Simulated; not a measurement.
**Cu2As (P4/nmm): convergence test of the k-point mesh, by script**

Aim: a convergence test of the k-point mesh, for Cu2As (P4/nmm), run from a script.

All numbers are computed with an electronic-structure code through its Python package. Level of theory: DFT PBEsol, plane waves, PAW.

## (1) The system

Symmetry: P4/nmm, No. 129, tetragonal system. Conventional cell: a = 3.788 Å, b = 3.788 Å, c = 5.942 Å, α = 90.00°, β = 90.00°, γ = 90.00°. Cu (site symmetry -4m2) is surrounded by 4 As at 2.56 Å and 8 Cu at 2.61 to 2.68 Å. Around Cu (site symmetry 4mm) lie 5 As at 2.41 to 2.68 Å and 4 Cu at 2.61 Å. As (site symmetry 4mm) is surrounded by 9 Cu at 2.41 to 2.68 Å.

The script holds or builds the structure itself.

## (2) The script

kconv_cu2as.py reads:

```python
"""k-point test for Cu2As."""

import csv

import dft as az

system = (
    az.Lattice.from_parameters(3.788, 3.788, 5.942, alpha=90, beta=90, gamma=90)
    .space_group(129, hermann_mauguin="P4/nmm", origin_choice=1)
    .atom("Cu", (0.0, 0.0, 0.0))
    .atom("Cu", (0.0, 0.5, 0.303))
    .atom("As", (0.0, 0.5, 0.709))
)

model = (
    system.calculation()
    .functional("PBEsol")
    .pseudopotentials("paw")
    .occupations("methfessel_paxton", width=100 * az.meV)  # smearing steadies the SCF of a metal
)

rows = []
for value in [(2, 2, 2), (3, 3, 2), (4, 4, 3), (5, 5, 3), (6, 6, 4), (7, 7, 5)]:
    summary = model.kpoints(mesh=value).run(threads=1, backend="cpu").report
    rows.append((value, summary["free_energy_ev"] / len(summary["lattice"]["sites"]), summary["n_iterations"], summary["n_kpoints"]))

with open("kconv.csv", "w", newline="") as handle:
    writer = csv.writer(handle)
    writer.writerow(["mesh", "F/atom (eV)", "iterations", "k-points"])
    writer.writerows([round(v, 5) if isinstance(v, float) else v for v in row] for row in rows)

# the last row is the reference
for row in rows[:-1]:
    shift = 1000 * (row[1] - rows[-1][1])
    print(f"{row[0]}: {shift:+.2f} meV/atom" + ("  (within 2 meV)" if abs(shift) < 2 else ""))
```

## (3) What the engine is handed

The package turns the script's settings into the engine's input (first run):

```yaml
crystal:
  lattice:
    a: 3.788
    b: 3.788
    c: 5.942
    alpha: 90.0
    beta: 90.0
    gamma: 90.0
  space_group: 129
  setting:
    hermann_mauguin: P4/nmm
    origin_choice: 1
  atoms:
    - { symbol: Cu, position: [0.0, 0.0, 0.0] }
    - { symbol: Cu, position: [0.0, 0.5, 0.303] }
    - { symbol: As, position: [0.0, 0.5, 0.709] }
kpoints:
  mp_grid:
    grid: [2, 2, 2]
hamiltonian:
  xc: pbesol
  pseudopotentials:
    kind: paw
scf:
  occupations:
    method: methfessel_paxton
    width: 0.1
```

## (4) Launch

Started as:

```bash
$ python kconv_cu2as.py
```

Output:

```text
DeckWarning: basis.ecutwfc = 420 eV, auto-derived from the records' recommended cutoffs: set by Cu (normal level)
(2, 2, 2): +126.33 meV/atom
(3, 3, 2): +18.75 meV/atom
(4, 4, 3): -27.34 meV/atom
(5, 5, 3): -9.73 meV/atom
(6, 6, 4): +1.76 meV/atom  (within 2 meV)
```

(Warnings from the package without file and line.)

Wall time 27 s (1 thread of Arm Neoverse V2, shared host); peak memory 0.47 GiB.

kconv.csv, as written:

```csv
mesh,F/atom (eV),iterations,k-points
"(2, 2, 2)",-5996.71092,9,6
"(3, 3, 2)",-5996.81849,9,6
"(4, 4, 3)",-5996.86459,9,12
"(5, 5, 3)",-5996.84698,9,12
"(6, 6, 4)",-5996.83548,8,30
"(7, 7, 5)",-5996.83725,9,30
```

## (5) Inputs of later runs

The engine's inputs for some of the other runs:

Run 2, against run 1:

```diff
@@ -19 +19 @@
-    grid: [2, 2, 2]
+    grid: [3, 3, 2]
```

Run 4, against run 1:

```diff
@@ -19 +19 @@
-    grid: [2, 2, 2]
+    grid: [5, 5, 3]
```

Run 5, against run 1:

```diff
@@ -19 +19 @@
-    grid: [2, 2, 2]
+    grid: [6, 6, 4]
```

## (6) Run by run

One row for each of the 6 runs:

```
run     k mesh  energy from run 6 (meV/atom)  SCF cycles  CPU time (s)
  1  [2, 2, 2]                        126.33           9           1.6
  2  [3, 3, 2]                         18.75           9           1.7
  3  [4, 4, 3]                        -27.34           9           3.3
  4  [5, 5, 3]                         -9.73           9           3.3
  5  [6, 6, 4]                          1.76           8           7.5
  6  [7, 7, 5]                          0.00           9           8.2
```

Energies are free energies F = E - TS of the smeared occupations. 

## (7) Results

```
                              quantity           value
                         runs compared               6
       last run but one, from the last  +1.76 meV/atom
within 5 meV/atom of the last run from       [6, 6, 4]
```

What this shows: From 6×6×4 on it stays within 2 meV an atom of the value at 7×7×5; the first row (2×2×2) is off by 126.3 meV and the last but one by 1.76 meV. That rests on few rows after larger swings, so the series isn't shown to be converged. It goes up and down, since the sum over k-points isn't variational. Shifts are counted from the finest mesh, which is itself no proven limit.
